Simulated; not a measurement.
# Ga2O3: P on a Ga site

Aim: put P on a Ga site into a supercell of Ga2O3, relax it, and see where its spin, its levels and any extra charge sit.

Program: an electronic-structure code. Level of theory: DFT PBE, scalar-relativistic, plane waves, PAW. These are calculated values, not measurements.

### 1 The system as given

The structure is trigonal, space group R-3c (No. 167). The conventional cell has a = 4.997 Å, b = 4.997 Å, c = 13.451 Å, α = 90.00°, β = 90.00°, γ = 120.00°. Around Ga (site symmetry 3) lie 6 O at 1.93 to 2.08 Å. Around O (site symmetry 2) lie 4 Ga at 1.93 to 2.08 Å.

Structure file:

```cif
data_structure
_symmetry_space_group_name_H-M 'R-3c:H'
_symmetry_Int_Tables_number 167
_cell_length_a 4.9974
_cell_length_b 4.9974
_cell_length_c 13.4507
_cell_angle_alpha 90.000
_cell_angle_beta 90.000
_cell_angle_gamma 120.000
_cell_volume 290.91
loop_
_atom_site_label
_atom_site_type_symbol
_atom_site_symmetry_multiplicity
_atom_site_Wyckoff_symbol
_atom_site_fract_x
_atom_site_fract_y
_atom_site_fract_z
_atom_site_occupancy
Ga1 Ga 12 c 0.00000 0.00000 0.35559 1
O1 O 18 e 0.00000 0.69683 0.25000 1
```

The runs take a perfect supercell of 40 atoms; the defect goes to fractional position (0.856, 0.356, 0.356).

### 2 The perfect supercell

The input, input.yaml:

```yaml
crystal:
  lattice:
    - [-4.997398, -2.885249, 4.48355]
    - [4.997398, -2.885249, 4.48355]
    - [0.0, 5.770499, 4.48355]
  atoms:
    - { symbol: Ga, position: [0.855586, 0.355586, 0.355586] }
    - { symbol: Ga, position: [0.355586, 0.855586, 0.355586] }
    - { symbol: Ga, position: [0.355586, 0.355586, 0.855586] }
    - { symbol: Ga, position: [0.855586, 0.855586, 0.855586] }
    - { symbol: Ga, position: [0.644414, 0.144414, 0.144414] }
    - { symbol: Ga, position: [0.144414, 0.644414, 0.144414] }
    - { symbol: Ga, position: [0.144414, 0.144414, 0.644414] }
    - { symbol: Ga, position: [0.644414, 0.644414, 0.644414] }
    - { symbol: Ga, position: [0.144414, 0.144414, 0.144414] }
    - { symbol: Ga, position: [0.644414, 0.644414, 0.144414] }
    - { symbol: Ga, position: [0.644414, 0.144414, 0.644414] }
    - { symbol: Ga, position: [0.144414, 0.644414, 0.644414] }
    - { symbol: Ga, position: [0.355586, 0.355586, 0.355586] }
    - { symbol: Ga, position: [0.855586, 0.855586, 0.355586] }
    - { symbol: Ga, position: [0.855586, 0.355586, 0.855586] }
    - { symbol: Ga, position: [0.355586, 0.855586, 0.855586] }
    - { symbol: O, position: [0.75, 0.401584, 0.098416] }
    - { symbol: O, position: [0.25, 0.901584, 0.098416] }
    - { symbol: O, position: [0.25, 0.401584, 0.598416] }
    - { symbol: O, position: [0.75, 0.901584, 0.598416] }
    - { symbol: O, position: [0.901584, 0.098416, 0.25] }
    - { symbol: O, position: [0.401584, 0.598416, 0.25] }
    - { symbol: O, position: [0.401584, 0.098416, 0.75] }
    - { symbol: O, position: [0.901584, 0.598416, 0.75] }
    - { symbol: O, position: [0.598416, 0.25, 0.401584] }
    - { symbol: O, position: [0.098416, 0.75, 0.401584] }
    - { symbol: O, position: [0.098416, 0.25, 0.901584] }
    - { symbol: O, position: [0.598416, 0.75, 0.901584] }
    - { symbol: O, position: [0.25, 0.098416, 0.401584] }
    - { symbol: O, position: [0.75, 0.598416, 0.401584] }
    - { symbol: O, position: [0.75, 0.098416, 0.901584] }
    - { symbol: O, position: [0.25, 0.598416, 0.901584] }
    - { symbol: O, position: [0.401584, 0.25, 0.098416] }
    - { symbol: O, position: [0.901584, 0.75, 0.098416] }
    - { symbol: O, position: [0.901584, 0.25, 0.598416] }
    - { symbol: O, position: [0.401584, 0.75, 0.598416] }
    - { symbol: O, position: [0.098416, 0.401584, 0.25] }
    - { symbol: O, position: [0.598416, 0.901584, 0.25] }
    - { symbol: O, position: [0.598416, 0.401584, 0.75] }
    - { symbol: O, position: [0.098416, 0.901584, 0.75] }
basis:
  ecutwfc: 420
  fft_grid_basis: typed
kpoints:
  mp_grid: { grid: [3, 3, 3] }
hamiltonian:
  xc: pbe
  pseudopotentials: { kind: paw }
scf:
  occupations: { method: gaussian, width: 0.05 }
output:
  forces: true
  stress: false
  eigenvalues: true
  bader: false
  write_density: true
  volumetric_format: npy
```

Command:

```bash
$ dft run input.yaml --threads 4 --pin off --max-ram 10240MiB --backend cpu --events-out ev --progress --plain --runs-dir out
```

The log of the run, cut to the lines that bear on the results:

```text
Warning: RAYON_NUM_THREADS=4 ignored (pool sized by the plan → 4); use --threads N
[...]
Pseudopotentials: kind: paw
Pseudopotential: Ga, paw, valence charge 13, recommended cutoff 420 eV (normal), Ga.paw
Pseudopotential: O, paw, valence charge 6, recommended cutoff 420 eV (normal), O.paw
Functional definition: PBE
[...]
Crystal: 40 atoms, lattice volume = 387.883 Å³
Basis set: ecut = 420 eV, 7599 PW (Γ), exchange–correlation on 100×100×100 points (8 copies of the dense FFT grid, shifted against one another)
Bands: 216, of which v1, the nominal top of the filled ones, is band 176 counted from 1 (175 counted from 0)
Symmetry: 48 space group operations
Space group: R-3c (ITA 167), of the structure as read, at distance tolerance 7.3e-5 Å
[...]
SCF iter   7: F=-74158.905160 eV  HF=-74158.905160 eV  |F-HF|=2.68e-9  |Δ(HF+E_count)|=   2.82e-8  Δρ=1.32e-6  dr2=6.93e-9  ethr=2.84e-11  ⟨swp⟩=9.8  Hψ=5144  notcnv=0
[...]
SCF converged after 7 iterations
Free energy (F): -74158.905160 eV
[...]
E sigma→0 (E₀):  -74158.905160 eV
Fermi energy:    10.543523 eV
[...]
--- Forces (eV/Å), atoms counted from 1 ---
  atom   1  Ga     0.00000000     0.00000000     0.04683771
  atom   2  Ga     0.00000000     0.00000000     0.04683771
  atom   3  Ga     0.00000000     0.00000000     0.04683771
  atom   4  Ga     0.00000000     0.00000000     0.04683771
  atom   5  Ga     0.00000000    -0.00000000    -0.04683771
  atom   6  Ga     0.00000000    -0.00000000    -0.04683771
  atom   7  Ga     0.00000000    -0.00000000    -0.04683771
  atom   8  Ga     0.00000000    -0.00000000    -0.04683771
[...]
--- Band table (eV; the first three rows and the last of 6) ---
[...]
```

Run time: 6.7 s. Hardware: 4 threads of Intel Xeon Platinum 8488C (Sapphire Rapids), shared host; peak memory 2 GiB.

(Continued in part 2 of 4.)
